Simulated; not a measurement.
**BN: further runs on the relaxed cell**

Aim: for BN, get the carriers' masses and compare with the cell as listed.

Computed with an electronic-structure code (DFT PBE+D3(BJ), scalar-relativistic, plane waves, PAW, unless a step's input says otherwise).

1 further run of the same task is left out (set aside as unsound or not needed).

## 1. The system as given

It takes space group Fmm2 (No. 42, orthorhombic). The conventional cell has a = 2.508 Å, b = 6.679 Å, c = 4.338 Å, α = 90.00°, β = 90.00°, γ = 90.00°. B (site symmetry mm2) is surrounded by 3 N at 1.45 Å. N (site symmetry mm2) has 3 B at 1.45 Å as nearest neighbours.

As a file:

```xyz
2
Lattice="0.0000 3.3395 2.1688 1.2538 0.0000 2.1688 1.2538 3.3395 0.0000" Properties=species:S:1:pos:R:3 pbc="T T T"
B     1.2538    3.3395    0.0005
N     1.2538    3.3395    2.8915
```

It goes back to an entry of the Materials Project, which need not be the stable form.

It is the result of an earlier relaxation at this level (volume 9.08 Å³/atom; gap on the mesh: 3.66 eV).

## 2. Band edges anywhere in the zone

File input.yaml:

```yaml
crystal:
  lattice:
    - [0.0, 3.3394821895, 2.1688319106]
    - [1.2538424675, 0.0, 2.1688319106]
    - [1.2538424675, 3.3394821895, 0.0]
  atoms:
    - { symbol: B, position: [0.0001068737, 0.0001068737, 0.9998931263] }
    - { symbol: "N", position: [0.6665931163, 0.6665931163, 0.3334068837] }
basis:
  ecutwfc: 420
kpoints:
  mp_grid: { grid: [12, 12, 12] }
  band_path: { path: [VBM, CBM], npoints: 2 }
hamiltonian:
  xc: pbe
  dispersion: d3bj
scf:
  occupations: { method: gaussian, width: 0.02 }
output:
  forces: false
  stress: false
  eigenvalues: true
checkpoint:
  read: start.run
  write: ck
  compress: false
  write_wavefunctions: false
  write_every: 100000
```

Launch:

```console
> dft run input.yaml --threads 1 --pin off --max-ram 2560MiB --backend cpu --events-out ev --progress --plain --runs-dir out
```

The program printed:

```text
Warning: checkpoint.read: basis.xc_grid differs: saved 2, current 1 (points along each axis for each point of the dense box; where the key is left out runs that use forces, runs that use the stress, dielectric runs by a finite field, finite-displacement phonons, runs of phonons.displacement_patterns under a GGA or a meta-GGA, phonons by method: dfpt, dielectric runs by the response, runs on support functions, runs on PAW files under a meta-GGA or a hybrid on one, runs at kind: all_electron or under a hybrid on a GGA, runs under a text's formulas of a gradient, and runs on PAW files that evaluate rPW86 or Becke's exchange or LYP's correlation can take a finer level, which can go by the root key accuracy; a number is taken as typed: the saved number, typed, holds this deck to the state's level, where the deck is accepted there); the SCF iterates at this deck's level from the saved density; a trajectory continued from that state goes on on another energy surface; basis.xc_grid: 2, typed and accepted, keeps it on the saved one
Warning: RAYON_NUM_THREADS=1 ignored (pool sized by the plan → 1); use --threads N
Engine: dft, x86_64-unknown-linux-gnu
Pseudopotentials: kind: paw
Pseudopotential: B, paw, valence charge 3, recommended cutoff 420 eV (normal), B.paw
Pseudopotential: N, paw, valence charge 5, recommended cutoff 420 eV (normal), N.paw
Functional definition: PBE
  parameter kappa = 0.804
  parameter beta = 0.06672455060314922
  exchange = pbe_x(kappa = kappa, mu = beta*pi^2/3)
  correlation = pbe_c(beta = beta)
Crystal: 2 atoms, lattice volume = 18.163 Å³
Basis set: ecut = 420 eV, 353 PW (Γ)
Bands: 8, of which v1, the nominal top of the filled ones, is band 4 counted from 1 (3 counted from 0)
Symmetry: 4 space group operations
Space group: Fmm2 (ITA 42), of the structure as read, at distance tolerance 2.6e-5 Å
k-points: 280 of 1728 (time reversal used)
Non-local potential: B, projectors of the file, l = 0: 2, l = 1: 2, l = 2: 1
Non-local potential: N, projectors of the file, l = 0: 2, l = 1: 2, l = 2: 1
PAW form: soft (Blöchl's): semilocal exchange-correlation on the pseudo side does not see the compensation charge
PAW one-centre angular grid: B, 110 points (default); XC on 64 Gauss nodes
PAW one-centre angular grid: N, 110 points (default); XC on 64 Gauss nodes
Initial density: read from a saved state, or passed on in memory by an earlier SCF of this step, an earlier step, the calling program or the single point that the run made first
Initial wavefunctions: pseudopotential atomic-orbital guess
Functional: x = pbe(κ = 0.804, μ = 0.2195149727645171), c = pbe(β = 0.06672455060314922)
iter 1 solved again at ethr=5.85e-8 eV; its pass at ethr=3.10e-3 eV (dr2=4.68e-6 eV) is discarded
SCF iter   1: F=—  HF=-542.682955 eV  |F-HF|=—  |Δ(HF+E_count)|=         —  Δρ=2.13e-6  dr2=4.07e-10  ethr=5.85e-8  ⟨swp⟩=3.5  Hψ=21918  notcnv=0
eigensolver tolerance schedule: the retry pair's looser diagonalisation over-reported the residual by 11503.39 of it (diagonalisation noise at 0.28 of the residual, at the tolerance the schedule requests for it); recorded, not acted on — ethr = c·dr2/N_el stays at c = 1.0e-1
preconditioner: auto → none  [insulator: Δε(μ)=3.660 eV  Ē_g=18.575 eV  σ=0.020 eV  W_gap=1.00  n_scr=2 (ndim 8)  ℏωp=24.6 eV  f_vac=0.003  D(μ)=0.00/eV (n_scr^D=0)  ε∞_Penn≈2.8]
SCF iter   2: F=-542.682955 eV  HF=-542.682955 eV  |F-HF|=1.47e-10  |Δ(HF+E_count)|=   3.02e-9  Δρ=9.83e-7  dr2=6.84e-11  ethr=5.08e-12  ⟨swp⟩=4.5  Hψ=9091  notcnv=0
SCF 1 converged in 2 iterations: F = -542.682955 eV  dr2 = 6.84e-11
NSCF: frozen V_eff on 46 k-points
NSCF: frozen V_eff on 46 k-points
NSCF: frozen V_eff on 46 k-points
NSCF: frozen V_eff on 46 k-points
NSCF: frozen V_eff on 4 k-points
NSCF: frozen V_eff on 13 k-points
NSCF: frozen V_eff on 15 k-points
NSCF: frozen V_eff on 11 k-points
NSCF: frozen V_eff on 9 k-points
NSCF: frozen V_eff on 15 k-points
NSCF: frozen V_eff on 11 k-points
NSCF: frozen V_eff on 5 k-points
NSCF: frozen V_eff on 11 k-points
NSCF: frozen V_eff on 7 k-points
NSCF: frozen V_eff on 5 k-points
NSCF: frozen V_eff on 11 k-points
NSCF: frozen V_eff on 22 k-points
NSCF: frozen V_eff on 9 k-points
NSCF: frozen V_eff on 6 k-points
NSCF: frozen V_eff on 4 k-points
NSCF: frozen V_eff on 3 k-points
SCF converged after 2 iterations
Free energy (F): -542.682955 eV
Harris-Foulkes:  -542.682955 eV  (|F-HF|=1.47e-10)
Internal energy: -542.682955 eV  (E = F + TS)
E sigma→0 (E₀):  -542.682955 eV
Fermi energy:    6.620987 eV
--- Per-component energies (eV) ---
  E_band       = -19.558357
  E_kinetic    = 183.312232
  E_local      = -349.118641  (includes V_loc(G=0)·N_el)
  E_nonlocal   = 57.802563
  E_hartree    = 112.821405
  E_xc         = -92.184554
  E_vxc        = -114.368846  (∫ρ·V_xc dr)
  E_paw        = -206.805641  (= ΣΔE_a)
  E_vpaw       = -22.828575  (= ΣTr[D̂ρ^β])
  E_aug_tail   = 0.000101  (compensation charges beyond the density's cutoff)
  E_ewald      = -248.230413
  E_disp       = -0.280007  (pairwise vdW)
  E_smearing   = -0.000000  (= −TS)
  E_closure    = 0.000000  (closes the sum)
  Σ components = -542.682955   (vs F -542.682955, Δ=0.00e0)
--- Band table (eV; the first three rows and the last of 280) ---
  k-point 0: bands = ["-13.1078", "0.5501", "3.3550", "3.3592", "9.8758", "16.2613", "16.3591", "17.7822"]
  k-point 1: bands = ["-12.9678", "0.6718", "2.7962", "3.0989", "10.2028", "16.2521", "16.8772", "17.2823"]
  k-point 2: bands = ["-12.5564", "1.0232", "1.4053", "2.4712", "11.0529", "15.9315", "16.1224", "18.4742"]
  k-point 279: bands = ["-9.9557", "-4.3255", "0.5694", "4.4048", "10.7757", "14.1610", "17.1314", "18.7863"]
```

Run time: 3.5 s. Hardware: 1 thread of Intel Xeon 6975P-C (Granite Rapids), shared host; peak memory 0.38 GiB.

start.run is the saved state of the run that this one goes on from.

## 3. Levels beside the edges

input.yaml, as its differences from that of step 2:

```diff
@@ -12,3 +12,2 @@
   mp_grid: { grid: [12, 12, 12] }
-  band_path: { path: [VBM, CBM], npoints: 2 }
 hamiltonian:
@@ -22,2 +21,35 @@
   eigenvalues: true
+  eigenstates:
+    kpoints:
+      - [-0.5, 0.361979, -0.138021]
+      - [-0.5, 0.365970105, -0.134029895]
+      - [-0.5, 0.357987895, -0.142012105]
+      - [-0.489370098, 0.361979, -0.127391098]
+      - [-0.510629902, 0.361979, -0.148650902]
+      - [-0.493096394, 0.368882606, -0.138021]
+      - [-0.506903606, 0.355075394, -0.138021]
+      - [-0.492483524, 0.364801137, -0.127682387]
+      - [-0.507516476, 0.359156863, -0.148359613]
+      - [-0.495118413, 0.369682724, -0.135198863]
+      - [-0.504881587, 0.354275276, -0.140843137]
+      - [-0.487601937, 0.366860587, -0.130504524]
+      - [-0.512398063, 0.357097413, -0.145537476]
+      - [-0.489877024, 0.368269064, -0.129579558]
+      - [-0.510122976, 0.355688936, -0.146462442]
+      - [0.0, 0.5, 0.5]
+      - [0.0, 0.503991105, 0.503991105]
+      - [0.0, 0.496008895, 0.496008895]
+      - [0.010629902, 0.5, 0.510629902]
+      - [-0.010629902, 0.5, 0.489370098]
+      - [0.006903606, 0.506903606, 0.5]
+      - [-0.006903606, 0.493096394, 0.5]
+      - [0.007516476, 0.502822137, 0.510338613]
+      - [-0.007516476, 0.497177863, 0.489661387]
+      - [0.004881587, 0.507703724, 0.502822137]
+      - [-0.004881587, 0.492296276, 0.497177863]
+      - [0.012398063, 0.504881587, 0.507516476]
+      - [-0.012398063, 0.495118413, 0.492483524]
+      - [0.010122976, 0.506290064, 0.508441442]
+      - [-0.010122976, 0.493709936, 0.491558558]
+    e_range: [-5.043882, 5.043882]
 checkpoint:
```

Launch:

```console
> dft run input.yaml --threads 1 --pin off --max-ram 2560MiB --backend cpu --events-out ev --progress --plain --runs-dir out
```

The program printed:

```text
Warning: checkpoint.read: basis.xc_grid differs: saved 2, current 1 (points along each axis for each point of the dense box; where the key is left out runs that use forces, runs that use the stress, dielectric runs by a finite field, finite-displacement phonons, runs of phonons.displacement_patterns under a GGA or a meta-GGA, phonons by method: dfpt, dielectric runs by the response, runs on support functions, runs on PAW files under a meta-GGA or a hybrid on one, runs at kind: all_electron or under a hybrid on a GGA, runs under a text's formulas of a gradient, and runs on PAW files that evaluate rPW86 or Becke's exchange or LYP's correlation can take a finer level, which can go by the root key accuracy; a number is taken as typed: the saved number, typed, holds this deck to the state's level, where the deck is accepted there); the SCF iterates at this deck's level from the saved density; a trajectory continued from that state goes on on another energy surface; basis.xc_grid: 2, typed and accepted, keeps it on the saved one
Warning: RAYON_NUM_THREADS=1 ignored (pool sized by the plan → 1); use --threads N
Engine: dft, x86_64-unknown-linux-gnu
Pseudopotentials: kind: paw
Pseudopotential: B, paw, valence charge 3, recommended cutoff 420 eV (normal), B.paw
Pseudopotential: N, paw, valence charge 5, recommended cutoff 420 eV (normal), N.paw
Functional definition: PBE
  parameter kappa = 0.804
  parameter beta = 0.06672455060314922
  exchange = pbe_x(kappa = kappa, mu = beta*pi^2/3)
  correlation = pbe_c(beta = beta)
Crystal: 2 atoms, lattice volume = 18.163 Å³
Basis set: ecut = 420 eV, 353 PW (Γ)
Bands: 8, of which v1, the nominal top of the filled ones, is band 4 counted from 1 (3 counted from 0)
Symmetry: 4 space group operations
Space group: Fmm2 (ITA 42), of the structure as read, at distance tolerance 2.6e-5 Å
k-points: 280 of 1728 (time reversal used)
Non-local potential: B, projectors of the file, l = 0: 2, l = 1: 2, l = 2: 1
Non-local potential: N, projectors of the file, l = 0: 2, l = 1: 2, l = 2: 1
PAW form: soft (Blöchl's): semilocal exchange-correlation on the pseudo side does not see the compensation charge
PAW one-centre angular grid: B, 110 points (default); XC on 64 Gauss nodes
PAW one-centre angular grid: N, 110 points (default); XC on 64 Gauss nodes
Initial density: read from a saved state, or passed on in memory by an earlier SCF of this step, an earlier step, the calling program or the single point that the run made first
Initial wavefunctions: pseudopotential atomic-orbital guess
Functional: x = pbe(κ = 0.804, μ = 0.2195149727645171), c = pbe(β = 0.06672455060314922)
iter 1 solved again at ethr=5.85e-8 eV; its pass at ethr=3.10e-3 eV (dr2=4.68e-6 eV) is discarded
SCF iter   1: F=—  HF=-542.682955 eV  |F-HF|=—  |Δ(HF+E_count)|=         —  Δρ=2.13e-6  dr2=4.07e-10  ethr=5.85e-8  ⟨swp⟩=3.5  Hψ=21918  notcnv=0
eigensolver tolerance schedule: the retry pair's looser diagonalisation over-reported the residual by 11503.39 of it (diagonalisation noise at 0.28 of the residual, at the tolerance the schedule requests for it); recorded, not acted on — ethr = c·dr2/N_el stays at c = 1.0e-1
preconditioner: auto → none  [insulator: Δε(μ)=3.660 eV  Ē_g=18.575 eV  σ=0.020 eV  W_gap=1.00  n_scr=2 (ndim 8)  ℏωp=24.6 eV  f_vac=0.003  D(μ)=0.00/eV (n_scr^D=0)  ε∞_Penn≈2.8]
SCF iter   2: F=-542.682955 eV  HF=-542.682955 eV  |F-HF|=1.47e-10  |Δ(HF+E_count)|=   3.02e-9  Δρ=9.83e-7  dr2=6.84e-11  ethr=5.08e-12  ⟨swp⟩=4.5  Hψ=9091  notcnv=0
SCF 1 converged in 2 iterations: F = -542.682955 eV  dr2 = 6.84e-11
NSCF: frozen V_eff on 30 k-points
SCF converged after 2 iterations
Free energy (F): -542.682955 eV
Harris-Foulkes:  -542.682955 eV  (|F-HF|=1.47e-10)
Internal energy: -542.682955 eV  (E = F + TS)
E sigma→0 (E₀):  -542.682955 eV
Fermi energy:    6.620987 eV
--- Per-component energies (eV) ---
  E_band       = -19.558357
  E_kinetic    = 183.312232
  E_local      = -349.118641  (includes V_loc(G=0)·N_el)
  E_nonlocal   = 57.802563
  E_hartree    = 112.821405
  E_xc         = -92.184554
  E_vxc        = -114.368846  (∫ρ·V_xc dr)
  E_paw        = -206.805641  (= ΣΔE_a)
  E_vpaw       = -22.828575  (= ΣTr[D̂ρ^β])
  E_aug_tail   = 0.000101  (compensation charges beyond the density's cutoff)
  E_ewald      = -248.230413
  E_disp       = -0.280007  (pairwise vdW)
  E_smearing   = -0.000000  (= −TS)
  E_closure    = 0.000000  (closes the sum)
  Σ components = -542.682955   (vs F -542.682955, Δ=0.00e0)
--- Band table (eV; the first three rows and the last of 280) ---
  k-point 0: bands = ["-13.1078", "0.5501", "3.3550", "3.3592", "9.8758", "16.2613", "16.3591", "17.7822"]
  k-point 1: bands = ["-12.9678", "0.6718", "2.7962", "3.0989", "10.2028", "16.2521", "16.8772", "17.2823"]
  k-point 2: bands = ["-12.5564", "1.0232", "1.4053", "2.4712", "11.0529", "15.9315", "16.1224", "18.4742"]
  k-point 279: bands = ["-9.9557", "-4.3255", "0.5694", "4.4048", "10.7757", "14.1610", "17.1314", "18.7863"]
```

Run time: 2.6 s. Hardware: 1 thread of Intel Xeon 6975P-C (Granite Rapids), shared host; peak memory 0.38 GiB.

The search puts the valence top at k = (-0.500, 0.362, -0.138) and the conduction bottom at (0.000, 0.500, 0.500), 3.54 eV apart.

Effective masses from the curvature, by central differences over 0.02 1/Å, in electron masses along Cartesian directions (n/a: flat, of the wrong sign, or not an extremum):

| carrier | band | x | y | z | [110] | [101] | [011] | [111] |
| --- | --- | --- | --- | --- | --- | --- | --- | --- |
| hole | 4 | 0.79 | 1.83 | 0.67 | 1.06 | 0.72 | 0.94 | 0.86 |
| electron | 5 | 2.64 | 0.79 | 0.22 | 1.22 | 0.41 | 0.35 | 0.49 |

## 4. Back to the database's cell

File input.yaml:

```yaml
crystal:
  lattice:
    - [0.0, 3.49531583, 2.16609124]
    - [1.2516321, 0.0, 2.16609124]
    - [1.2516321, 3.49531583, 0.0]
  atoms:
    - { symbol: B, position: [4.865e-05, 4.865e-05, 0.99995135] }
    - { symbol: "N", position: [0.66665134, 0.66665134, 0.33334866] }
basis:
  ecutwfc: 420
kpoints:
  mp_grid: { grid: [12, 12, 12] }
hamiltonian:
  xc: pbe
  dispersion: d3bj
scf:
  occupations: { method: gaussian, width: 0.02 }
output:
  forces: true
  stress: true
  eigenvalues: true
  populations: true
```

Launch:

```console
> dft run input.yaml --threads 1 --pin off --max-ram 2560MiB --backend cpu --events-out ev --progress --plain --runs-dir out
```

The program printed:

```text
Warning: RAYON_NUM_THREADS=1 ignored (pool sized by the plan → 1); use --threads N
Engine: dft, x86_64-unknown-linux-gnu
Pseudopotentials: kind: paw
Pseudopotential: B, paw, valence charge 3, recommended cutoff 420 eV (normal), B.paw
Pseudopotential: N, paw, valence charge 5, recommended cutoff 420 eV (normal), N.paw
Functional definition: PBE
  parameter kappa = 0.804
  parameter beta = 0.06672455060314922
  exchange = pbe_x(kappa = kappa, mu = beta*pi^2/3)
  correlation = pbe_c(beta = beta)
Crystal: 2 atoms, lattice volume = 18.953 Å³
Basis set: ecut = 420 eV, 365 PW (Γ), exchange–correlation on 60×36×50 points (8 copies of the dense FFT grid, shifted against one another)
Bands: 8, of which v1, the nominal top of the filled ones, is band 4 counted from 1 (3 counted from 0)
Symmetry: 4 space group operations
Space group: Fmm2 (ITA 42), of the structure as read, at distance tolerance 2.7e-5 Å
k-points: 280 of 1728 (time reversal used)
Non-local potential: B, projectors of the file, l = 0: 2, l = 1: 2, l = 2: 1
Non-local potential: N, projectors of the file, l = 0: 2, l = 1: 2, l = 2: 1
PAW form: soft (Blöchl's): semilocal exchange-correlation on the pseudo side does not see the compensation charge
PAW one-centre angular grid: B, 110 points (default); XC on 64 Gauss nodes
PAW one-centre angular grid: N, 110 points (default); XC on 64 Gauss nodes
Initial density: superposition of atomic densities (neutral atoms: chi_scale 0, normalization atom), corrected by the library's trained network
Initial wavefunctions: pseudopotential atomic-orbital guess
Functional: x = pbe(κ = 0.804, μ = 0.2195149727645171), c = pbe(β = 0.06672455060314922)
SCF iter   1: F=—  HF=-542.678433 eV  |F-HF|=—  |Δ(HF+E_count)|=         —  Δρ=1.82e-3  dr2=2.57e-4  ethr=1.77e-3  ⟨swp⟩=4.9  Hψ=15272  notcnv=0
preconditioner: auto → none  [insulator: Δε(μ)=3.837 eV  Ē_g=18.468 eV  σ=0.020 eV  W_gap=1.00  n_scr=2 (ndim 8)  ℏωp=24.1 eV  f_vac=0.044  D(μ)=0.00/eV (n_scr^D=0)  ε∞_Penn≈2.7]
SCF iter   2: F=—  HF=-542.679368 eV  |F-HF|=—  |Δ(HF+E_count)|=   9.35e-4  Δρ=9.08e-4  dr2=4.03e-5  ethr=3.21e-6  ⟨swp⟩=2.0  Hψ=6716  notcnv=0
SCF iter   3: F=—  HF=-542.679510 eV  |F-HF|=—  |Δ(HF+E_count)|=   1.42e-4  Δρ=4.91e-4  dr2=7.78e-6  ethr=5.04e-7  ⟨swp⟩=2.3  Hψ=3273  notcnv=0
SCF iter   4: F=—  HF=-542.679579 eV  |F-HF|=—  |Δ(HF+E_count)|=   6.88e-5  Δρ=1.25e-4  dr2=5.50e-7  ethr=9.73e-8  ⟨swp⟩=2.1  Hψ=3303  notcnv=0
iter 5 did not close the SCF: its close was put off for the readings that it lacked (scf_convergence_deferred on its scf_iter line)
SCF iter   5: F=-542.679586 eV  HF=-542.679585 eV  |F-HF|=2.02e-7  |Δ(HF+E_count)|=   6.31e-6  Δρ=2.93e-5  dr2=5.83e-8  ethr=6.87e-9  ⟨swp⟩=2.0  Hψ=3314  notcnv=0
SCF iter   6: F=-542.679586 eV  HF=-542.679586 eV  |F-HF|=4.59e-9  |Δ(HF+E_count)|=   2.16e-7  Δρ=3.25e-6  dr2=4.37e-10  ethr=7.29e-10  ⟨swp⟩=2.3  Hψ=7894  notcnv=0
SCF 1 converged in 6 iterations: F = -542.679586 eV  dr2 = 4.37e-10
SCF converged after 6 iterations
Free energy (F): -542.679586 eV
Harris-Foulkes:  -542.679586 eV  (|F-HF|=4.59e-9)
Internal energy: -542.679586 eV  (E = F + TS)
E sigma→0 (E₀):  -542.679586 eV
Fermi energy:    6.259440 eV
--- Per-component energies (eV) ---
  E_band       = -23.178190
  E_kinetic    = 183.463974
  E_local      = -373.563643  (includes V_loc(G=0)·N_el)
  E_nonlocal   = 57.845394
  E_hartree    = 123.159992
  E_xc         = -92.205999
  E_vxc        = -114.388686  (∫ρ·V_xc dr)
  E_paw        = -206.830069  (= ΣΔE_a)
  E_vpaw       = -22.855382  (= ΣTr[D̂ρ^β])
  E_aug_tail   = 0.000100  (compensation charges beyond the density's cutoff)
  E_ewald      = -234.283781
  E_disp       = -0.265554  (pairwise vdW)
  E_smearing   = -0.000000  (= −TS)
  E_closure    = 0.000000  (closes the sum)
  Σ components = -542.679586   (vs F -542.679586, Δ=0.00e0)
--- Forces (eV/Å), atoms counted from 1 ---
  atom   1  B     -0.00000000     0.00000000     0.00942579
  atom   2  N      0.00000000    -0.00000000    -0.00942361
  max |Σ_I F_I| component: 2.18e-6 eV/Å
--- Stress (GPa, compression-positive) ---
        1.707939       0.000000       0.000000
        0.000000      -1.014356      -0.000000
        0.000000      -0.000000       1.748534
  P = ⅓ Tr σ = 0.8140 GPa (8.140 kbar)
--- Band table (eV; the first three rows and the last of 280) ---
  k-point 0: bands = ["-13.5335", "-0.1498", "2.9124", "2.9198", "9.1953", "15.8694", "15.9290", "17.2926"]
  k-point 1: bands = ["-13.3951", "-0.0145", "2.3540", "2.6557", "9.5099", "15.8314", "16.4763", "16.8098"]
  k-point 2: bands = ["-12.9878", "0.3852", "0.9480", "2.0250", "10.3427", "15.4913", "15.6863", "18.0813"]
  k-point 279: bands = ["-10.3899", "-4.7461", "0.1154", "3.8100", "10.1040", "13.7445", "16.5735", "18.0466"]
--- Löwdin populations: 2 sites ---
  site symbol       q [e]
     0      B      2.6024
     1      N      5.3378
  spilling = 0.007468 (of n_electrons = 8.000000)
```

Wall time 3.4 s (1 thread of Intel Xeon 6975P-C (Granite Rapids), shared host); peak memory 0.4 GiB.

Per atom:

| atom | Löwdin electrons |
| --- | --- |
| B1 | 2.60 |
| N2 | 5.34 |

(Part 1 of 2 ends here.)
